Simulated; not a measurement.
# C6H14Cl2GeO2: single points with varied inputs

How do the results and run time of C6H14Cl2GeO2 respond when the settings are drawn wide?

The runs use an electronic-structure code, Gaussian basis; the settings change from run to run.

### Step 1. The relaxed structure

An earlier PBE0-D4 in a triple-zeta def2 set relaxation fixed the geometry.

25 atoms, charge 0, spin multiplicity 1.

Atoms are counted from 1 here; the program's logs count them from 0.

Bond lengths: C1–C2 1.513 Å, C1–H12 1.093 Å, C1–H13 1.091 Å, C1–H14 1.092 Å, C2–C3 1.512 Å, C2–O4 1.436 Å, C2–H15 1.099 Å, C3–H16 1.092 Å, C3–H17 1.092 Å, C3–H18 1.092 Å, O4–Ge5 1.747 Å, Ge5–Cl6 2.124 Å, Ge5–Cl7 2.124 Å, Ge5–O8 1.747 Å, O8–C9 1.436 Å, C9–C10 1.513 Å, C9–C11 1.512 Å, C9–H19 1.099 Å and more. Angles: C2–C1–H12 110.5°, C2–C1–H13 110.9°, C2–C1–H14 110.0°, H12–C1–H13 108.4°, H12–C1–H14 108.6°, H13–C1–H14 108.5°, C1–C2–C3 112.7°, C1–C2–O4 109.0°, C1–C2–H15 109.1°, C3–C2–O4 107.5°, C3–C2–H15 108.8°, O4–C2–H15 109.7°, C2–C3–H16 110.9°, C2–C3–H17 110.6°, C2–C3–H18 110.0°, H16–C3–H17 108.5°, H16–C3–H18 108.3°, H17–C3–H18 108.5° and more.

### Step 2. wB97M-V/pcseg-2

Set apart from the defaults: atoms shaken by 0.08 Å, high accuracy.

The input, in.yaml:

```yaml
crystal:
  periodic: [false, false, false]
  atoms:
    - {symbol: C, position_ang: [-2.359264, -0.096475, -2.515726]}
    - {symbol: C, position_ang: [-1.456640, -0.363876, -1.132474]}
    - {symbol: C, position_ang: [-2.267101, -1.356849, -0.386164]}
    - {symbol: O, position_ang: [-1.254356, 0.993435, -0.635017]}
    - {symbol: Ge, position_ang: [0.275473, 1.701584, -0.517010]}
    - {symbol: Cl, position_ang: [0.055314, 3.453752, 0.395085]}
    - {symbol: Cl, position_ang: [0.925635, 2.103484, -2.651067]}
    - {symbol: O, position_ang: [1.584116, 0.713996, -0.026450]}
    - {symbol: C, position_ang: [1.523950, 0.365449, 1.450953]}
    - {symbol: C, position_ang: [2.263665, 1.047437, 2.189013]}
    - {symbol: C, position_ang: [1.761745, -1.239047, 1.280709]}
    - {symbol: H, position_ang: [-2.503487, -0.997465, -3.006308]}
    - {symbol: H, position_ang: [-1.786115, 0.547210, -3.145126]}
    - {symbol: H, position_ang: [-3.285980, 0.320055, -2.327224]}
    - {symbol: H, position_ang: [-0.641728, -0.759069, -1.519189]}
    - {symbol: H, position_ang: [-1.678564, -1.389646, 0.611522]}
    - {symbol: H, position_ang: [-2.305972, -2.231313, -0.770096]}
    - {symbol: H, position_ang: [-2.998741, -0.872128, 0.060683]}
    - {symbol: H, position_ang: [0.379766, 0.328536, 1.619702]}
    - {symbol: H, position_ang: [2.397314, 0.472238, 3.319661]}
    - {symbol: H, position_ang: [2.147302, 1.895834, 2.198864]}
    - {symbol: H, position_ang: [3.466141, 0.851455, 1.640940]}
    - {symbol: H, position_ang: [1.132000, -1.744797, 0.795703]}
    - {symbol: H, position_ang: [1.646680, -1.742409, 2.336098]}
    - {symbol: H, position_ang: [2.764017, -1.559312, 0.979637]}
basis:
  gaussian: {orbitals: pcseg-2}
hamiltonian: {xc: {name: wB97M-V}}
accuracy: high
```

Launch:

```console
$ dft run in.yaml --threads 11 --pin off --events-out ev --progress --plain --max-ram 120832MiB --backend cuda --devices 0, --max-vram 75GiB
```

The log of the run, cut to the lines that bear on the results:

```text
Functional definition: wB97M-V
  name "wB97M-V"
  cite "Mardirossian & Head-Gordon, J. Chem. Phys. 144, 214110 (2016) doi:10.1063/1.4952647"
  cite "Becke, J. Chem. Phys. 107, 8554 (1997) doi:10.1063/1.475007"
  cite "Vydrov & Van Voorhis, J. Chem. Phys. 133, 244103 (2010) doi:10.1063/1.3521275"
  # Of w^i u^j: cxij and so on, Table III.
[...]
  gx(w, u) = 1 - cx + cx01*u + cx10*w
  gss(w, u) = css00 + css04*u^4 + css10*w + css20*w^2 + css43*w^4*u^3
  gos(w, u) = cos00 + cos10*w + (cos20 + cos21*u)*w^2 + (cos60 + cos61*u)*w^6
[...]
      + integral(e_c_pw_mod_opposite_spin*gos(b97_w_opposite, b97_u_opposite)) + vv10(b, c)
10132 factors; integrals over basis functions are off by at most 2.1e-7 eV
973 factors; integrals over basis functions are off by at most 4.0e-9 eV
[...]
mean field -92101.33571323 eV, -3384.6616589336 hartree, gradient 9.3e-8 eV, S^2 0.000000; 0 other end points of the search recorded, 0 dependent functions left out
reference -92101.33572172 eV, -3384.6616592458 hartree; 66, 66 occupied and 481, 481 virtual orbitals, 10132 factors
Total energy: -92101.33572172 eV, -3384.6616592458 hartree
```

Run time: 14 s. Hardware: 1 × H100 with 11 threads of AMD EPYC 7R13, shared host; peak host memory 3.1 GiB.

### Step 3. wPBEh/6-31G*

This run has atoms shaken by 0.03 Å.

The input, in.yaml:

```yaml
crystal:
  periodic: [false, false, false]
  atoms:
    - {symbol: C, position_ang: [-2.242831, -0.130470, -2.510838]}
    - {symbol: C, position_ang: [-1.454748, -0.331409, -1.327497]}
    - {symbol: C, position_ang: [-2.171143, -1.283949, -0.298687]}
    - {symbol: O, position_ang: [-1.283978, 0.920993, -0.605733]}
    - {symbol: Ge, position_ang: [0.285793, 1.645483, -0.623958]}
    - {symbol: Cl, position_ang: [0.035976, 3.494099, 0.491731]}
    - {symbol: Cl, position_ang: [0.902562, 2.116880, -2.616378]}
    - {symbol: O, position_ang: [1.525116, 0.733676, -0.004515]}
    - {symbol: C, position_ang: [1.432870, 0.184194, 1.342581]}
    - {symbol: C, position_ang: [2.377978, 0.903809, 2.226610]}
    - {symbol: C, position_ang: [1.725957, -1.275491, 1.234226]}
    - {symbol: H, position_ang: [-2.420360, -1.019653, -3.032417]}
    - {symbol: H, position_ang: [-1.714550, 0.530901, -3.217162]}
    - {symbol: H, position_ang: [-3.268917, 0.294488, -2.324600]}
    - {symbol: H, position_ang: [-0.507752, -0.726712, -1.528106]}
    - {symbol: H, position_ang: [-1.546750, -1.469571, 0.571417]}
    - {symbol: H, position_ang: [-2.323034, -2.250893, -0.688361]}
    - {symbol: H, position_ang: [-3.094854, -0.824184, -0.017895]}
    - {symbol: H, position_ang: [0.417033, 0.288917, 1.726341]}
    - {symbol: H, position_ang: [2.364439, 0.562703, 3.281635]}
    - {symbol: H, position_ang: [2.132581, 1.999007, 2.190454]}
    - {symbol: H, position_ang: [3.417192, 0.801374, 1.825859]}
    - {symbol: H, position_ang: [1.042649, -1.844612, 0.605112]}
    - {symbol: H, position_ang: [1.757220, -1.740947, 2.284720]}
    - {symbol: H, position_ang: [2.760622, -1.468685, 0.881165]}
basis:
  gaussian: {orbitals: "6-31G*"}
hamiltonian: {xc: {name: wPBEh}}
output: {forces: true}
```

Launch:

```console
$ dft run in.yaml --threads 11 --pin off --events-out ev --progress --plain --max-ram 120832MiB --backend cpu
```

The log of the run, cut to the lines that bear on the results:

```text
Functional definition: wPBEh
  name "wPBEh"
  cite "Heyd, Scuseria & Ernzerhof, J. Chem. Phys. 118, 8207 (2003) doi:10.1063/1.1564060"
  cite "Krukau, Vydrov, Izmaylov & Scuseria, J. Chem. Phys. 125, 224106 (2006) doi:10.1063/1.2404663"
  cite "Heyd & Scuseria, J. Chem. Phys. 120, 7274 (2004) doi:10.1063/1.1668634"
  cite "Ernzerhof & Perdew, J. Chem. Phys. 109, 3313 (1998) doi:10.1063/1.476928"
  cite "Perdew, Burke & Ernzerhof, Phys. Rev. Lett. 77, 3865 (1996) doi:10.1103/PhysRevLett.77.3865"
  parent pbe
[...]
2208 factors; integrals over basis functions are off by at most 6.3e-4 eV
200 factors; integrals over basis functions are off by at most 2.0e-7 eV
[...]
mean field -92077.01607025 eV, -3383.7679285384 hartree, gradient 2.3e-5 eV, S^2 0.000000; 0 other end points of the search recorded, 0 dependent functions left out
[...]
Atom 15 at    -1.546750    -1.469571     0.571417 Å, force     0.140773     0.428378     0.372101 eV/Å
Atom 16 at    -2.323034    -2.250893    -0.688361 Å, force    -0.536594    -1.301592    -0.981501 eV/Å
Atom 17 at    -3.094854    -0.824184    -0.017895 Å, force    -0.756565     0.216262     0.358792 eV/Å
Atom 18 at     0.417033     0.288917     1.726341 Å, force    -0.343382     0.217887    -0.042169 eV/Å
Atom 19 at     2.364439     0.562703     3.281635 Å, force    -0.123925     0.066072    -0.536166 eV/Å
Atom 20 at     2.132581     1.999007     2.190454 Å, force     0.245002    -0.816408     0.258626 eV/Å
Atom 21 at     3.417192     0.801374     1.825859 Å, force    -0.619494     0.005350     0.347318 eV/Å
Atom 22 at     1.042649    -1.844612     0.605112 Å, force    -0.207657     0.072689    -0.019096 eV/Å
Atom 23 at     1.757220    -1.740947     2.284720 Å, force    -0.450631     0.571044    -1.319768 eV/Å
Atom 24 at     2.760622    -1.468685     0.881165 Å, force    -0.438191     0.334165    -0.200738 eV/Å
Dipole moment:    -0.059721    -0.791287     0.257405 e Å
```

It took 4.3 s on 11 threads of AMD EPYC 7R13, shared host; peak memory 1.1 GiB.

Largest force 4.148 eV/Å, dipole 4.01 D.

### Step 4. revPBE0/6-31G*

Set apart from the defaults: charge -1, multiplicity 2, D3(BJ) with three-body dispersion, the search for lower states set to full.

The input, in.yaml:

```yaml
crystal:
  periodic: [false, false, false]
  atoms:
    - {symbol: C, position_ang: [-2.279155, -0.120050, -2.531526]}
    - {symbol: C, position_ang: [-1.472774, -0.348896, -1.271919]}
    - {symbol: C, position_ang: [-2.157775, -1.284521, -0.301109]}
    - {symbol: O, position_ang: [-1.286990, 0.907629, -0.601154]}
    - {symbol: Ge, position_ang: [0.271701, 1.694512, -0.642356]}
    - {symbol: Cl, position_ang: [0.009840, 3.470333, 0.493014]}
    - {symbol: Cl, position_ang: [0.895340, 2.149423, -2.621058]}
    - {symbol: O, position_ang: [1.537748, 0.676591, -0.000993]}
    - {symbol: C, position_ang: [1.437928, 0.167801, 1.338588]}
    - {symbol: C, position_ang: [2.405751, 0.921089, 2.224642]}
    - {symbol: C, position_ang: [1.728684, -1.315280, 1.283573]}
    - {symbol: H, position_ang: [-2.450565, -1.064412, -3.053600]}
    - {symbol: H, position_ang: [-1.757789, 0.558002, -3.209119]}
    - {symbol: H, position_ang: [-3.247335, 0.319152, -2.279978]}
    - {symbol: H, position_ang: [-0.495402, -0.772771, -1.542422]}
    - {symbol: H, position_ang: [-1.550007, -1.430523, 0.593732]}
    - {symbol: H, position_ang: [-2.331259, -2.258492, -0.764418]}
    - {symbol: H, position_ang: [-3.120846, -0.867749, 0.002720]}
    - {symbol: H, position_ang: [0.415989, 0.314539, 1.715697]}
    - {symbol: H, position_ang: [2.363018, 0.541563, 3.248309]}
    - {symbol: H, position_ang: [2.168443, 1.986022, 2.242295]}
    - {symbol: H, position_ang: [3.425192, 0.800037, 1.850965]}
    - {symbol: H, position_ang: [1.012369, -1.828960, 0.639788]}
    - {symbol: H, position_ang: [1.673456, -1.754456, 2.282295]}
    - {symbol: H, position_ang: [2.731434, -1.484678, 0.884434]}
basis:
  gaussian: {orbitals: "6-31G*"}
total_charge: -1
magnetization: {spin_polarized: true, initial_magnetization: 1}
hamiltonian: {xc: {name: revPBE0}, dispersion: d3bjatm}
scf: {lower_state_search: full}
```

The command is unchanged.

The log of the run, cut to the lines that bear on the results:

```text
Functional definition: revPBE0
  name "revPBE0"
  cite "Zhang & Yang, Phys. Rev. Lett. 80, 890 (1998) doi:10.1103/PhysRevLett.80.890"
  cite "Adamo & Barone, J. Chem. Phys. 110, 6158 (1999) doi:10.1063/1.478522"
  cite "Perdew, Burke & Ernzerhof, Phys. Rev. Lett. 77, 3865 (1996) doi:10.1103/PhysRevLett.77.3865"
[...]
2206 factors; integrals over basis functions are off by at most 7.5e-4 eV
[...]
mean field -92089.72593165 eV, -3384.2350073301 hartree, gradient 2.5e-5 eV, S^2 0.751756; 3 other end points of the search recorded, 0 dependent functions left out
reference -92089.72597467 eV, -3384.2350089109 hartree; 67, 66 occupied and 154, 155 virtual orbitals, 2206 factors
Total energy: -92091.24001063 eV, -3384.2906487061 hartree
```

It took 18 s on 11 threads of AMD EPYC 7R13, shared host; peak memory 1.5 GiB.

⟨S²⟩ 0.752.

### Step 5. revPBE/def2-SVP

This run has charge +1, multiplicity 2.

in.yaml, as its differences from that of step 4:

```diff
@@ -29,6 +29,6 @@
 basis:
-  gaussian: {orbitals: "6-31G*"}
-total_charge: -1
+  gaussian: {orbitals: def2-SVP}
+total_charge: 1
 magnetization: {spin_polarized: true, initial_magnetization: 1}
-hamiltonian: {xc: {name: revPBE0}, dispersion: d3bjatm}
-scf: {lower_state_search: full}
+hamiltonian: {xc: {name: revPBE}}
+output: {forces: true}
```

Launched as before.

The log of the run, cut to the lines that bear on the results:

```text
Functional definition: revPBE
  name "revPBE"
  cite "Zhang & Yang, Phys. Rev. Lett. 80, 890 (1998) doi:10.1103/PhysRevLett.80.890"
  cite "Perdew, Burke & Ernzerhof, Phys. Rev. Lett. 77, 3865 (1996) doi:10.1103/PhysRevLett.77.3865"
[...]
2787 factors; their error is unknown
[...]
mean field -92067.45614700 eV, -3383.4166078393 hartree, gradient 1.8e-5 eV, S^2 0.751586; 8 other end points of the search recorded, 0 dependent functions left out
[...]
reference -92067.45621363 eV, -3383.4166102877 hartree; 66, 65 occupied and 184, 185 virtual orbitals, 2787 factors
Total energy: -92067.45621363 eV, -3383.4166102877 hartree
Atom 0 at    -2.279155    -0.120050    -2.531526 Å, force    -0.538750     0.289474    -0.313049 eV/Å
Atom 1 at    -1.472774    -0.348896    -1.271919 Å, force     0.559561    -0.399764     0.096703 eV/Å
[...]
Atom 15 at    -1.550007    -1.430523     0.593732 Å, force     0.319193    -0.049821     0.439228 eV/Å
Atom 16 at    -2.331259    -2.258492    -0.764418 Å, force    -0.067268    -0.425840    -0.320109 eV/Å
Atom 17 at    -3.120846    -0.867749     0.002720 Å, force    -0.511819     0.106664     0.208902 eV/Å
Atom 18 at     0.415989     0.314539     1.715697 Å, force    -0.441688     0.188427     0.164740 eV/Å
Atom 19 at     2.363018     0.541563     3.248309 Å, force    -0.098166    -0.329308     0.434849 eV/Å
Atom 20 at     2.168443     1.986022     2.242295 Å, force    -0.188824     0.552815    -0.061329 eV/Å
Atom 21 at     3.425192     0.800037     1.850965 Å, force     0.553109    -0.009099    -0.092871 eV/Å
Atom 22 at     1.012369    -1.828960     0.639788 Å, force    -0.365367    -0.230959    -0.332230 eV/Å
Atom 23 at     1.673456    -1.754456     2.282295 Å, force    -0.019773    -0.113385     0.524555 eV/Å
Atom 24 at     2.731434    -1.484678     0.884434 Å, force     0.496055    -0.202309    -0.173499 eV/Å
Dipole moment:    -0.138223    -0.853931     0.322970 e Å
```

Wall time 12 s (11 threads of AMD EPYC 7R13, shared host); peak memory 0.78 GiB.

Largest force 2.388 eV/Å, ⟨S²⟩ 0.752.

### Step 6. r2SCAN50/cc-pVTZ-DK

This run has atoms shaken by 0.08 Å, a grid of angular degree 11, D4 dispersion.

The input, in.yaml:

```yaml
crystal:
  periodic: [false, false, false]
  atoms:
    - {symbol: C, position_ang: [-2.318446, -0.313870, -2.577391]}
    - {symbol: C, position_ang: [-1.458856, -0.305065, -1.334628]}
    - {symbol: C, position_ang: [-2.049372, -1.102915, -0.273142]}
    - {symbol: O, position_ang: [-1.225034, 0.972828, -0.568907]}
    - {symbol: Ge, position_ang: [0.330605, 1.610898, -0.763019]}
    - {symbol: Cl, position_ang: [-0.060708, 3.555203, 0.490022]}
    - {symbol: Cl, position_ang: [0.871189, 2.098955, -2.568359]}
    - {symbol: O, position_ang: [1.588497, 0.566037, -0.134665]}
    - {symbol: C, position_ang: [1.420628, 0.045711, 1.305334]}
    - {symbol: C, position_ang: [2.347222, 0.985088, 2.303432]}
    - {symbol: C, position_ang: [1.778118, -1.386338, 1.209199]}
    - {symbol: H, position_ang: [-2.410324, -0.982986, -2.914730]}
    - {symbol: H, position_ang: [-1.603930, 0.498896, -3.156655]}
    - {symbol: H, position_ang: [-3.262741, 0.318785, -2.330367]}
    - {symbol: H, position_ang: [-0.391910, -0.757289, -1.551582]}
    - {symbol: H, position_ang: [-1.589188, -1.410065, 0.682065]}
    - {symbol: H, position_ang: [-2.236234, -2.343739, -0.786818]}
    - {symbol: H, position_ang: [-3.185136, -0.966250, -0.068209]}
    - {symbol: H, position_ang: [0.446422, 0.350278, 1.690797]}
    - {symbol: H, position_ang: [2.342139, 0.613248, 3.212079]}
    - {symbol: H, position_ang: [2.078914, 2.064349, 2.250846]}
    - {symbol: H, position_ang: [3.211938, 0.962874, 1.855306]}
    - {symbol: H, position_ang: [0.930559, -1.927604, 0.574271]}
    - {symbol: H, position_ang: [1.760626, -1.683415, 2.340349]}
    - {symbol: H, position_ang: [2.586735, -1.443843, 0.838021]}
basis:
  gaussian: {orbitals: cc-pVTZ-DK, final_grid: {core_spheres: 5, valence_spheres: 4, degree: 11}}
hamiltonian: {xc: {name: r2SCAN50}, dispersion: d4}
output: {forces: true}
```

Launch:

```console
$ dft run in.yaml --threads 11 --pin off --events-out ev --progress --plain --max-ram 120832MiB --backend cuda --devices 0, --max-vram 75GiB
```

The log of the run, cut to the lines that bear on the results:

```text
Functional definition: r2SCAN50
  name "r2SCAN50"
  cite "Bursch, Neugebauer, Ehlert & Grimme, J. Chem. Phys. 156, 134105 (2022) doi:10.1063/5.0086040"
  cite "Furness, Kaplan, Ning, Perdew & Sun, J. Phys. Chem. Lett. 11, 8208 (2020) doi:10.1021/acs.jpclett.0c02405"
  cite "Furness, Kaplan, Ning, Perdew & Sun, J. Phys. Chem. Lett. 11, 9248 (2020) doi:10.1021/acs.jpclett.0c03077"
  parent r2scan
[...]
3515 factors; their error is unknown
[...]
mean field -92771.31429344 eV, -3409.2829176287 hartree, gradient 7.1e-5 eV, S^2 0.000000; 0 other end points of the search recorded, 0 dependent functions left out
[...]
reference -92771.31430043 eV, -3409.2829178854 hartree; 66, 66 occupied and 481, 481 virtual orbitals, 3515 factors
Total energy: -92771.60175460 eV, -3409.2934816313 hartree
Relativity: scalar
[...]
Atom 15 at    -1.589188    -1.410065     0.682065 Å, force     0.304531     1.091026    -0.864615 eV/Å
Atom 16 at    -2.236234    -2.343739    -0.786818 Å, force     0.818138     3.621877     1.303727 eV/Å
Atom 17 at    -3.185136    -0.966250    -0.068209 Å, force     2.276545     0.631674    -0.294655 eV/Å
Atom 18 at     0.446422     0.350278     1.690797 Å, force    -0.350821    -1.038770    -0.745702 eV/Å
Atom 19 at     2.342139     0.613248     3.212079 Å, force    -0.086701    -1.561994     4.276813 eV/Å
Atom 20 at     2.078914     2.064349     2.250846 Å, force    -0.507965    -1.171573     0.213740 eV/Å
Atom 21 at     3.211938     0.962874     1.855306 Å, force     4.990184    -0.300395    -1.726141 eV/Å
Atom 22 at     0.930559    -1.927604     0.574271 Å, force     2.178159     0.921082     1.705369 eV/Å
Atom 23 at     1.760626    -1.683415     2.340349 Å, force     0.119657    -0.311144    -2.533226 eV/Å
Atom 24 at     2.586735    -1.443843     0.838021 Å, force    10.724959    -1.271362    -4.926741 eV/Å
Dipole moment:    -0.005829    -0.795835    -0.066363 e Å
```

It took 3.5 s on 1 × H100 with 11 threads of AMD EPYC 7R13, shared host; peak host memory 1.5 GiB.

Largest force 38.459 eV/Å, dipole 3.84 D.

### Step 7. HSE06/6-31G

This run has coordinates scaled by 1.05, finite nuclei, D3(BJ) dispersion.

The input, in.yaml:

```yaml
crystal:
  periodic: [false, false, false]
  atoms:
    - {symbol: C, position_ang: [-2.393112, -0.126053, -2.658102]}
    - {symbol: C, position_ang: [-1.546413, -0.366341, -1.335514]}
    - {symbol: C, position_ang: [-2.265664, -1.348748, -0.316164]}
    - {symbol: O, position_ang: [-1.351340, 0.953010, -0.631212]}
    - {symbol: Ge, position_ang: [0.285286, 1.779238, -0.674474]}
    - {symbol: Cl, position_ang: [0.010332, 3.643849, 0.517665]}
    - {symbol: Cl, position_ang: [0.940107, 2.256894, -2.752111]}
    - {symbol: O, position_ang: [1.614635, 0.710420, -0.001043]}
    - {symbol: C, position_ang: [1.509824, 0.176191, 1.405517]}
    - {symbol: C, position_ang: [2.526039, 0.967143, 2.335874]}
    - {symbol: C, position_ang: [1.815118, -1.381044, 1.347752]}
    - {symbol: H, position_ang: [-2.573093, -1.117633, -3.206280]}
    - {symbol: H, position_ang: [-1.845678, 0.585902, -3.369575]}
    - {symbol: H, position_ang: [-3.409702, 0.335110, -2.393977]}
    - {symbol: H, position_ang: [-0.520172, -0.811410, -1.619543]}
    - {symbol: H, position_ang: [-1.627507, -1.502049, 0.623419]}
    - {symbol: H, position_ang: [-2.447821, -2.371416, -0.802639]}
    - {symbol: H, position_ang: [-3.276889, -0.911136, 0.002856]}
    - {symbol: H, position_ang: [0.436788, 0.330266, 1.801482]}
    - {symbol: H, position_ang: [2.481169, 0.568641, 3.410724]}
    - {symbol: H, position_ang: [2.276866, 2.085323, 2.354410]}
    - {symbol: H, position_ang: [3.596452, 0.840039, 1.943513]}
    - {symbol: H, position_ang: [1.062987, -1.920408, 0.671777]}
    - {symbol: H, position_ang: [1.757129, -1.842179, 2.396409]}
    - {symbol: H, position_ang: [2.868006, -1.558912, 0.928655]}
basis:
  gaussian: {orbitals: 6-31G, nuclear_model: gaussian}
hamiltonian: {xc: {name: HSE06}, dispersion: d3bj}
output: {forces: true}
```

Launch:

```console
$ dft run in.yaml --threads 11 --pin off --events-out ev --progress --plain --max-ram 120832MiB --backend cpu
```

The log of the run, cut to the lines that bear on the results:

```text
Functional definition: HSE06
  name "HSE06"
  cite "Heyd, Scuseria & Ernzerhof, J. Chem. Phys. 118, 8207 (2003) doi:10.1063/1.1564060"
  cite "Krukau, Vydrov, Izmaylov & Scuseria, J. Chem. Phys. 125, 224106 (2006) doi:10.1063/1.2404663"
  cite "Heyd & Scuseria, J. Chem. Phys. 120, 7274 (2004) doi:10.1063/1.1668634"
  cite "Ernzerhof & Perdew, J. Chem. Phys. 109, 3313 (1998) doi:10.1063/1.476928"
  cite "Perdew, Burke & Ernzerhof, Phys. Rev. Lett. 77, 3865 (1996) doi:10.1103/PhysRevLett.77.3865"
  parent pbe
[...]
  # The whole range is PBE's own exchange, as in plane waves. The composition of these papers is wPBEh.
[...]
1892 factors; integrals over basis functions are off by at most 1.8e-4 eV
209 factors; integrals over basis functions are off by at most 2.0e-7 eV
[...]
Atom 15 at    -1.627507    -1.502049     0.623419 Å, force    -0.821689     0.253258    -1.293155 eV/Å
Atom 16 at    -2.447821    -2.371416    -0.802639 Å, force     0.287425     1.421014     0.569837 eV/Å
Atom 17 at    -3.276889    -0.911136     0.002856 Å, force     1.410853    -0.552957    -0.466074 eV/Å
Atom 18 at     0.436788     0.330266     1.801482 Å, force     1.437444    -0.190821    -0.585433 eV/Å
Atom 19 at     2.481169     0.568641     3.410724 Å, force    -0.002211     0.479425    -1.480130 eV/Å
Atom 20 at     2.276866     2.085323     2.354410 Å, force     0.290934    -1.520627    -0.067799 eV/Å
Atom 21 at     3.596452     0.840039     1.943513 Å, force    -1.500450     0.150576     0.491512 eV/Å
Atom 22 at     1.062987    -1.920408     0.671777 Å, force     0.992803     0.787948     0.897021 eV/Å
Atom 23 at     1.757129    -1.842179     2.396409 Å, force     0.059139     0.719048    -1.380637 eV/Å
Atom 24 at     2.868006    -1.558912     0.928655 Å, force    -1.450743     0.302632     0.563223 eV/Å
Dipole moment:    -0.135565    -0.837282     0.316867 e Å
```

Wall time 3.1 s (11 threads of AMD EPYC 7R13, shared host); peak memory 0.77 GiB.

Largest force 1.586 eV/Å, dipole 4.35 D.

[end of part 1 of 2]
